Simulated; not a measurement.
**MoS2 (R-3m): one cell under locks on the spin (series 2)**

What does it cost to force the spins of MoS2 (R-3m) into other sizes and orders? Cell and atoms stay fixed.

The COD entry's cell or inner coordinates are ideal or old and differ from later refinements, so a difference from it is no clean test against experiment.

Method: DFT PBEsol without U, plane waves, PAW.

**1. The structure to begin with**

It takes space group R-3m (No. 166, trigonal). The conventional cell has a = 3.171 Å, b = 3.171 Å, c = 18.345 Å, α = 90.00°, β = 90.00°, γ = 120.00°. Around Mo (site symmetry -3m) lie 6 S at 2.39 Å. S (site symmetry 3m) has 3 Mo at 2.39 Å as nearest neighbours.

As a file:

```cif
data_structure
_symmetry_space_group_name_H-M 'P 1'
_symmetry_Int_Tables_number 1
_cell_length_a 12.3663
_cell_length_b 12.3663
_cell_length_c 12.7664
_cell_angle_alpha 14.382
_cell_angle_beta 14.382
_cell_angle_gamma 14.733
_cell_volume 106.50
loop_
_atom_site_label
_atom_site_type_symbol
_atom_site_fract_x
_atom_site_fract_y
_atom_site_fract_z
_atom_site_occupancy
Mo1 Mo 0.00000 0.00000 0.00000 1
S1 S 0.75000 0.75000 0.62500 1
S2 S 0.25000 0.25000 0.87500 1
Mo2 Mo 0.00000 0.00000 0.50000 1
S3 S 0.75000 0.75000 0.12500 1
S4 S 0.25000 0.25000 0.37500 1
```

The runs: antiferromagnetic site moments held at first, then free; total moment locked, 4.40 μB per cell; total moment held at first, then free, 2.00 μB per cell; antiferromagnetic directions held; canted directions free, 120°; ferromagnetic start, free, default search.

An earlier series on this cell reached its lowest free state from «ferromagnetic start, free, symmetry kept, no search», perhaps among other starts (it ended without moments).

**2. Antiferromagnetic site moments held at first, then free**

input.yaml

```yaml
crystal:
  lattice:
    - [1.58550029, -0.91538902, 12.2299965]
    - [-1.58550029, -0.91538902, 12.2299965]
    - [0.0, -3.66155608, 12.2299965]
  atoms:
    - { symbol: Mo, position: [0.0, 0.0, 0.0], spin: 2.0 }
    - { symbol: S, position: [0.75, 0.75, 0.625] }
    - { symbol: S, position: [0.25, 0.25, 0.875] }
    - { symbol: Mo, position: [0.0, 0.0, 0.5], spin: -2.0 }
    - { symbol: S, position: [0.75, 0.75, 0.125] }
    - { symbol: S, position: [0.25, 0.25, 0.375] }
basis:
  ecutwfc: 420
  ecutrho_ratio: 4
kpoints:
  mp_grid: { grid: [7, 7, 7] }
hamiltonian:
  xc: pbesol
scf:
  occupations: { method: gaussian, width: 0.05 }
  lower_state_search: "off"
  max_iter: 150
output:
  forces: true
  stress: true
  eigenvalues: true
  populations: true
  hubbard: { sites: [{ site: 0, l: d }, { site: 3, l: d }] }
magnetization:
  spin_polarized: true
  spin_locking: { lock_spins: true, n_iters: 12 }
```

The lock is temporary (n_iters 12) and is released on the way.

Started as:

```bash
$ dft run input.yaml --threads 4 --pin off --max-ram 6144MiB --backend cpu --events-out ev --progress --plain --runs-dir out
```

Standard output (excerpt; [...] marks lines left out):

```text
Warning: output.stress: scf.convergence.dr2_threshold = 1e-7 eV (the SCF's general default) is looser than the 6e-10 eV advised for a printed stress (1e-10 eV for each atom of the cell: 6). What an SCF threshold leaves in a stress goes as its square root, and in the free energy as the [...]
Warning: RAYON_NUM_THREADS=4 ignored (pool sized by the plan → 4); use --threads N
[...]
Pseudopotentials: kind: paw
Pseudopotential: Mo, paw, valence charge 14, recommended cutoff 420 eV (normal), Mo.paw
Pseudopotential: S, paw, valence charge 6, recommended cutoff 420 eV (normal), S.paw
Functional definition: PBEsol
[...]
Crystal: 6 atoms, lattice volume = 106.500 Å³
Basis set: ecut = 420 eV, 2093 PW (Γ), FFT grids on a1−a3, a2−a3, a1+a2−a3, exchange–correlation on 48×48×180 points (8 copies of the dense FFT grid, shifted against one another)
Bands: 34, of which v1, the nominal top of the filled ones, is band 26 counted from 1 (25 counted from 0)
Symmetry: 12 space group operations
[...]
WARN: the starting moments were not kept: the SCF closed with an absolute magnetisation of 1.1e-5 μB, where they sum to 4 μB in size (2 sites). That is at most 0.1 of that sum. Measured as dr2_m measures the in/out step, that magnetisation stands 1.0e-11 eV from none, at or under the [...]
  P = ⅓ Tr σ = 3.1197 GPa (31.197 kbar)
--- Band table (eV; the first three rows and the last of 88) ---
[...]
--- Löwdin populations: 6 sites ---
  site symbol       q [e]    m [muB]
     0     Mo     13.6803    -0.0000
     1      S      6.0568     0.0000
     2      S      6.0568    -0.0000
     3     Mo     13.6803    -0.0000
     4      S      6.0568    -0.0000
     5      S      6.0568     0.0000
  spilling = 0.007928 (of n_electrons = 52.000000)
--- Occupation matrices: 2 shells (Löwdin-built; ε = 2.00e-2, provisional) ---
  Mo0 d_4D: site group D3d (-3m)
  Mo0 d_4D up     Tr n = 2.6023  λ = 0.477 0.477 0.538 0.555 0.555  [2× x2-y2 0.34 Eg(1.00) | 3× z2 0.33 Eg(0.67)]
  Mo0 d_4D dn     Tr n = 2.6023  λ = 0.477 0.477 0.538 0.555 0.555  [2× x2-y2 0.34 Eg(1.00) | 3× z2 0.33 Eg(0.67)]
  Mo3 d_4D: site group D3d (-3m)
  Mo3 d_4D up     Tr n = 2.6023  λ = 0.477 0.477 0.538 0.555 0.555  [2× x2-y2 0.34 Eg(1.00) | 3× z2 0.33 Eg(0.67)]
  Mo3 d_4D dn     Tr n = 2.6024  λ = 0.477 0.477 0.538 0.555 0.555  [2× x2-y2 0.34 Eg(1.00) | 3× z2 0.33 Eg(0.67)]
  Tr n, λ and their labels are of the run-group-symmetrised matrices; stabiliser: 48 of 48 elements of G0×{1,Θ} (closed), max defect 4.7e-6 at τ = 4.2e-3
```

Wall time 17 s (4 threads of Arm Neoverse V1, shared host); peak memory 0.58 GiB.

Result: no gap, pressure 3.1 GPa, no moment over 0.05 μB in any sphere, largest force component 0.77 eV/Å, 12 symmetry operations imposed.

The shells' filling, with natural orbitals sorted by occupation:

```tsv
shell	channel	electrons	over 0.8	0.2 to 0.8	under 0.2
Mo 4d (atom 1)	up	2.60	0	5	0
Mo 4d (atom 1)	down	2.60	0	5	0
```

**3. Total moment locked, 4.40 μB per cell**

input.yaml: that of step 2 with these lines changed.

```diff
@@ -6,6 +6,6 @@
   atoms:
-    - { symbol: Mo, position: [0.0, 0.0, 0.0], spin: 2.0 }
+    - { symbol: Mo, position: [0.0, 0.0, 0.0], spin: 2.2 }
     - { symbol: S, position: [0.75, 0.75, 0.625] }
     - { symbol: S, position: [0.25, 0.25, 0.875] }
-    - { symbol: Mo, position: [0.0, 0.0, 0.5], spin: -2.0 }
+    - { symbol: Mo, position: [0.0, 0.0, 0.5], spin: 2.2 }
     - { symbol: S, position: [0.75, 0.75, 0.125] }
@@ -31,2 +31,3 @@
   spin_polarized: true
-  spin_locking: { lock_spins: true, n_iters: 12 }
+  initial_magnetization: 4.4
+  spin_locking: { lock_magnetization: hard }
```

The lock stays on to the end, so the result is a constrained state.

Started as:

```bash
$ dft run input.yaml --threads 4 --pin off --max-ram 6144MiB --backend cpu --events-out ev --progress --plain --runs-dir out
```

Standard output:

```text
Warning: output.stress: scf.convergence.dr2_threshold = 1e-7 eV (the SCF's general default) is looser than the 6e-10 eV advised for a printed stress (1e-10 eV for each atom of the cell: 6). What an SCF threshold leaves in a stress goes as its square root, and in the free energy as the threshold itself, and one threshold admits the most on a small cell: of the crystals measured, under no hybrid functional and no lock of the moments, on runs that ended without the residual-converged pass, on stresses that held no estimate of that error, the worst erred by over 100 MPa in a component at 1e-7 eV an atom and by under 5 at 1e-10. Set scf.convergence.dr2_threshold to 6e-10 eV or tighter. The threshold is an SCF's pass mark: one that does not reach it within its budget of iterations ends unconverged, or closes short of it on a stop that the run arms, and scf.convergence.dr2_threshold's page says what that costs each kind of run
Warning: RAYON_NUM_THREADS=4 ignored (pool sized by the plan → 4); use --threads N
basis.fft_grid_basis auto: the FFT boxes are laid along the combinations [[1, 0, -1], [0, 1, -1], [1, 1, -1]] of the cell's own vectors, 3.171, 3.171 and 12.366 Å long. The dense box has 24×24×90 points. Along the cell's own vectors, as sized, it would have 90×90×90, 14.06 times as many. Of the 24 symmetry operations that the crystal satisfies within crystal.symmetry.tolerance (time reversal apart; of a slab, those that keep its plane) the dense box along the cell's own vectors carries 24, and the one as laid loses 16 of those. basis.fft_grid_basis: typed keeps the cell's own vectors: state it where this run's energies or levels are differenced outside the engine with another run's, or held beside a run that keeps those vectors.
Engine: dft, aarch64-unknown-linux-gnu
[... 4 set-up lines as earlier in the session ...]
  exchange = pbesol_x
  correlation = pbesol_c
Crystal: 6 atoms, lattice volume = 106.500 Å³
Basis set: ecut = 420 eV, 2093 PW (Γ), FFT grids on a1−a3, a2−a3, a1+a2−a3, exchange–correlation on 48×48×180 points (8 copies of the dense FFT grid, shifted against one another)
Bands: 35, of which v1, the nominal top of the filled ones, is band 26 counted from 1 (25 counted from 0)
Symmetry: 24 space group operations
Space group: R-3m (ITA 166), of the structure as read, at distance tolerance 4.7e-5 Å
Magnetic group: BNS 166.97 (UNI 1327), of the structure as read, at distance tolerance 4.7e-5 Å
k-points: 44 of 343
Non-local potential: Mo, projectors of the file, l = 0: 3, l = 1: 2, l = 2: 2, l = 3: 1
Non-local potential: S, projectors of the file, l = 0: 2, l = 1: 2, l = 2: 2
PAW form: soft (Blöchl's): semilocal exchange-correlation on the pseudo side does not see the compensation charge
PAW frozen core: Mo, regenerated for the run's functional, and the local potential with it (the file was generated under x = pbe(κ = 0.804, μ = 0.2195149727645171), c = pbe(β = 0.06672455060314922))
PAW frozen core: S, regenerated for the run's functional, and the local potential with it (the file was generated under x = pbe(κ = 0.804, μ = 0.2195149727645171), c = pbe(β = 0.06672455060314922))
PAW one-centre angular grid: Mo, 590 points (default); XC on 64 Gauss nodes
PAW one-centre angular grid: S, 110 points (default); XC on 64 Gauss nodes
Initial density: superposition of atomic densities (chi_scale 0.1, normalization cell)
Starting moments: Σ|m| = 4.4 μB on 2 of 6 sites
Initial wavefunctions: pseudopotential atomic-orbital guess
Functional: x = pbesol(κ = 0.804, μ = 0.12345679012345678), c = pbesol(β = 0.046)
SCF iter   1: F=—  HF=-13338.322254 eV  |F-HF|=—  |Δ(HF+E_count)|=         —  Δρ=7.14e-2 (↑7.14e-2 ↓3.37e-2)  dr2=1.09e1  dr2_m=1.41e0  M=4.400 μB ∫|m|=4.402 μB  β_m=0.30  ethr=3.10e-3  ⟨swp⟩=7.0  Hψ=13699  notcnv=0  defer=1
preconditioner: auto → Kerker (q_TF=auto, 2.421 Å⁻¹)  [metal: Δε(μ)=0.018 eV  Ē_g=9.663 eV  σ=0.050 eV  W_gap=0.21  n_scr=26 (ndim 8)  ℏωp=21.6 eV  f_vac=0.002  D(μ)=3.39/eV (n_scr^D=26)]
spin=Collinear: Kerker preconditioning applied to the charge; magnetization (m = ρ↑ − ρ↓) channel mixes plain (no charge-response kernel on spin).
SCF iter   2: F=—  HF=-13336.644211 eV  |F-HF|=—  |Δ(HF+E_count)|=    1.68e0  Δρ=4.30e-2 (↑4.30e-2 ↓2.47e-2)  dr2=2.82e0  dr2_m=6.86e-1  M=4.400 μB ∫|m|=4.402 μB  β_m=0.49  ethr=3.10e-3  ⟨swp⟩=2.8  Hψ=6275  notcnv=0  defer=151
SCF iter   3: F=—  HF=-13336.226383 eV  |F-HF|=—  |Δ(HF+E_count)|=   4.18e-1  Δρ=1.35e-2 (↑7.51e-3 ↓1.35e-2)  dr2=5.04e-1  dr2_m=7.15e-2  M=4.400 μB ∫|m|=4.403 μB  β_m=0.75  ethr=3.10e-3  ⟨swp⟩=2.5  Hψ=5628  notcnv=0  defer=147
SCF iter   4: F=—  HF=-13336.247232 eV  |F-HF|=—  |Δ(HF+E_count)|=   2.08e-2  Δρ=7.66e-3 (↑7.66e-3 ↓5.73e-3)  dr2=3.10e-1  dr2_m=3.09e-3  M=4.400 μB ∫|m|=4.403 μB  β_m=0.84  ethr=9.70e-4  ⟨swp⟩=2.8  Hψ=5280  notcnv=0  defer=147
SCF iter   5: F=—  HF=-13336.193350 eV  |F-HF|=—  |Δ(HF+E_count)|=   5.39e-2  Δρ=1.68e-3 (↑1.68e-3 ↓9.03e-4)  dr2=1.08e-2  dr2_m=4.40e-4  M=4.400 μB ∫|m|=4.403 μB  β_m=0.92  ethr=5.96e-4  ⟨swp⟩=2.2  Hψ=4200  notcnv=0  defer=145
SCF iter   6: F=—  HF=-13336.192448 eV  |F-HF|=—  |Δ(HF+E_count)|=   9.02e-4  Δρ=6.85e-4 (↑4.13e-4 ↓6.85e-4)  dr2=4.96e-3  dr2_m=4.66e-5  M=4.400 μB ∫|m|=4.403 μB  β_m=0.96  ethr=2.08e-5  ⟨swp⟩=2.4  Hψ=4669  notcnv=0  defer=143
SCF iter   7: F=—  HF=-13336.192133 eV  |F-HF|=—  |Δ(HF+E_count)|=   3.15e-4  Δρ=1.77e-4 (↑1.77e-4 ↓1.16e-4)  dr2=2.90e-4  dr2_m=3.11e-6  M=4.400 μB ∫|m|=4.403 μB  β_m=0.93  ethr=9.54e-6  ⟨swp⟩=1.8  Hψ=3361  notcnv=0  defer=143
SCF iter   8: F=—  HF=-13336.192119 eV  |F-HF|=—  |Δ(HF+E_count)|=   1.45e-5  Δρ=4.58e-5 (↑3.03e-5 ↓4.58e-5)  dr2=4.93e-6  dr2_m=9.99e-7  M=4.400 μB ∫|m|=4.403 μB  β_m=0.97  ethr=5.57e-7  ⟨swp⟩=2.0  Hψ=3599  notcnv=0  defer=143
SCF iter   9: F=—  HF=-13336.192119 eV  |F-HF|=—  |Δ(HF+E_count)|=   4.84e-7  Δρ=9.53e-6 (↑9.53e-6 ↓5.78e-6)  dr2=1.49e-7  dr2_m=3.03e-8  M=4.400 μB ∫|m|=4.403 μB  β_m=0.98  ethr=9.48e-9  ⟨swp⟩=2.1  Hψ=4644  notcnv=0  defer=143
SCF iter  10: F=-13336.192119 eV  HF=-13336.192119 eV  |F-HF|=1.01e-9  |Δ(HF+E_count)|=   8.58e-8  Δρ=1.31e-6 (↑1.20e-6 ↓1.31e-6)  dr2=7.82e-9  dr2_m=1.80e-10  M=4.400 μB ∫|m|=4.403 μB  ethr=1.92e-10  ⟨swp⟩=11.2  Hψ=13299  notcnv=0
SCF 1 converged in 10 iterations: F = -13336.192119 eV  dr2 = 7.82e-9
SCF converged after 10 iterations
Stability checked in part: among states of this total moment the steps that led to this state did not find it unstable. No probe was made; neither looks for a lower state of another moment (fixed_total_moment; see scf.lower_state_search)
Magnetization: 4.4000 μB (28.2000 up, 23.8000 down)
Absolute magnetization: 4.4023 μB (∫|ρ↑−ρ↓|, with the PAW one-centre terms)
Spin contamination: 0.0064 ħ² per cell (⟨S²⟩ above its minimum at these occupations)
Per-site moments (μB) at R_I (Å): [(1.013863156232812, 0.9838642517170559), (0.2649320405140929, 0.9838642517170559), (0.2649320405140932, 0.9838642517170562), (1.0138631562328124, 0.9838642517170562), (0.2649320405140933, 0.9838642517170564), (0.2649320405140932, 0.9838642517170559)]
Free energy (F): -13336.192119 eV
Harris-Foulkes:  -13336.192119 eV  (|F-HF|=1.01e-9)
Internal energy: -13336.182141 eV  (E = F + TS)
E sigma→0 (E₀):  -13336.187130 eV
Entropy (-TS):   -0.009978 eV (-1.663 meV/atom)
Fermi energy:    10.707752 (↑ 11.730653, ↓ 9.684851) eV
--- Per-component energies (eV) ---
  E_band       = -307.942570
  E_kinetic    = 1320.737775
  E_local      = -3967.001556  (includes V_loc(G=0)·N_el)
  E_nonlocal   = 406.092151
  E_hartree    = 1527.090965
  E_xc         = -752.599606
  E_vxc        = -810.755083  (∫ρ·V_xc dr)
  E_paw        = -8625.288219  (= ΣΔE_a)
  E_vpaw       = -311.199913  (= ΣTr[D̂ρ^β])
  E_aug_tail   = 0.000072  (compensation charges beyond the density's cutoff)
  E_ewald      = -3245.880119
  E_core_change = 0.666396  (= ΣΔE_core)
  E_smearing   = -0.009978  (= −TS)
  E_closure    = 0.000000  (closes the sum)
  Σ components = -13336.192119   (vs F -13336.192119, Δ=0.00e0)
--- Forces (eV/Å), atoms counted from 1 ---
  atom   1  Mo     0.00000000     0.00000000    -0.00000000
  atom   2  S     -0.00000000     0.00000000     1.04051794
  atom   3  S      0.00000000    -0.00000000    -1.04051794
  atom   4  Mo     0.00000000    -0.00000000    -0.00000000
  atom   5  S     -0.00000000     0.00000000     1.04051794
  atom   6  S      0.00000000    -0.00000000    -1.04051794
  max |Σ_I F_I| component: 8.88e-16 eV/Å
--- Stress (GPa, compression-positive) ---
       10.757516      -0.000000       0.000000
        0.000000      10.757516      -0.000000
        0.000000      -0.000000       9.272678
  P = ⅓ Tr σ = 10.2626 GPa (102.626 kbar)
--- Band table (eV; the first three rows and the last of 88) ---
  k-point 0 ↑: bands = ["-50.8172", "-50.8172", "-25.0787", "-25.0786", "-24.8399", "-24.8399", "-24.8398", "-24.8398", "-4.2341", "-3.9738", "-2.9978", "-2.5717", "3.7810", "4.7483", "6.6833", "6.6833", "6.6997", "6.6997", "7.0415", "9.2133", "9.4358", "9.6274", "9.6274", "9.6378", "9.6378", "10.6150", "10.6150", "10.6616", "10.7186", "10.7186", "14.3231", "14.3231", "14.4413", "14.4413", "16.8555"]
  k-point 1 ↑: bands = ["-50.8095", "-50.8095", "-25.0635", "-25.0634", "-24.9174", "-24.9174", "-24.8575", "-24.8575", "-3.9034", "-3.6496", "-2.8885", "-2.5142", "4.2001", "5.1077", "5.6573", "6.0672", "6.8497", "6.8785", "7.7940", "8.1956", "8.3872", "8.9364", "8.9747", "9.4552", "9.4663", "9.9574", "10.9090", "11.2593", "11.3698", "11.5550", "13.5706", "13.7074", "14.1187", "14.3414", "18.0417"]
  k-point 2 ↑: bands = ["-50.7922", "-50.7922", "-25.0888", "-25.0888", "-25.0286", "-25.0285", "-24.8969", "-24.8969", "-3.0675", "-2.9188", "-2.5238", "-2.3581", "4.7539", "5.0674", "5.5355", "5.7509", "5.9916", "6.2781", "6.8635", "6.9056", "8.3620", "8.5449", "8.7281", "8.8103", "9.0905", "9.2224", "11.3475", "11.6068", "11.6824", "11.9578", "13.6880", "14.1744", "14.4392", "14.4681", "17.6525"]
  k-point 43 ↓: bands = ["-49.9846", "-49.9846", "-24.2594", "-24.2594", "-23.8834", "-23.8834", "-23.8834", "-23.8834", "-3.7646", "-3.7087", "-2.4382", "-2.3459", "4.6116", "4.8316", "7.2860", "7.2860", "7.2902", "7.2902", "8.1281", "8.5447", "10.6936", "10.6936", "10.6955", "10.6955", "11.0008", "11.0714", "11.0714", "11.0943", "11.0943", "11.2170", "14.8994", "14.8994", "14.9262", "14.9262", "17.1622"]
--- Löwdin populations: 6 sites ---
  site symbol       q [e]    m [muB]
     0     Mo     13.6331     1.3977
     1      S      6.0832     0.3847
     2      S      6.0832     0.3847
     3     Mo     13.6331     1.3977
     4      S      6.0832     0.3847
     5      S      6.0832     0.3847
  spilling = 0.007710 (of n_electrons = 52.000000)
--- Occupation matrices: 2 shells (Löwdin-built; ε = 2.00e-2, provisional) ---
  Mo0 d_4D: site group D3d (-3m)
  Mo0 d_4D up     Tr n = 3.2671  λ = 0.506 0.506 0.675 0.790 0.790  [2× xz 0.35 Eg(1.00) | z2 1.00 A1g(1.00) | 2× x2-y2 0.35 Eg(1.00)]
  Mo0 d_4D dn     Tr n = 1.8874  λ = 0.312 0.312 0.331 0.467 0.467  [3× z2 0.33 Eg(0.67) | 2× xz 0.37 Eg(1.00)]
  Mo3 d_4D: site group D3d (-3m)
  Mo3 d_4D up     Tr n = 3.2671  λ = 0.506 0.506 0.675 0.790 0.790  [2× xz 0.35 Eg(1.00) | z2 1.00 A1g(1.00) | 2× x2-y2 0.35 Eg(1.00)]
  Mo3 d_4D dn     Tr n = 1.8874  λ = 0.312 0.312 0.331 0.467 0.467  [3× z2 0.33 Eg(0.67) | 2× xz 0.37 Eg(1.00)]
  Tr n, λ and their labels are of the run-group-symmetrised matrices; stabiliser: 24 of 48 elements of G0×{1,Θ} (closed), max defect 1.6e-15 at τ = 4.2e-3
```

It took 7.3 s on 4 threads of Arm Neoverse V1, shared host; peak memory 0.58 GiB.

It ends with no gap, pressure 10.3 GPa, moments in spheres Mo 1.01; S 0.26 μB, largest force component 1.04 eV/Å, 24 symmetry operations imposed.

How the shells are filled (orbitals counted by the eigenvalues of the occupation matrices):

```tsv
shell	channel	electrons	over 0.8	0.2 to 0.8	under 0.2
Mo 4d (atom 1)	up	3.27	0	5	0
Mo 4d (atom 1)	down	1.89	0	5	0
```

(Continued in part 2 of 4.)
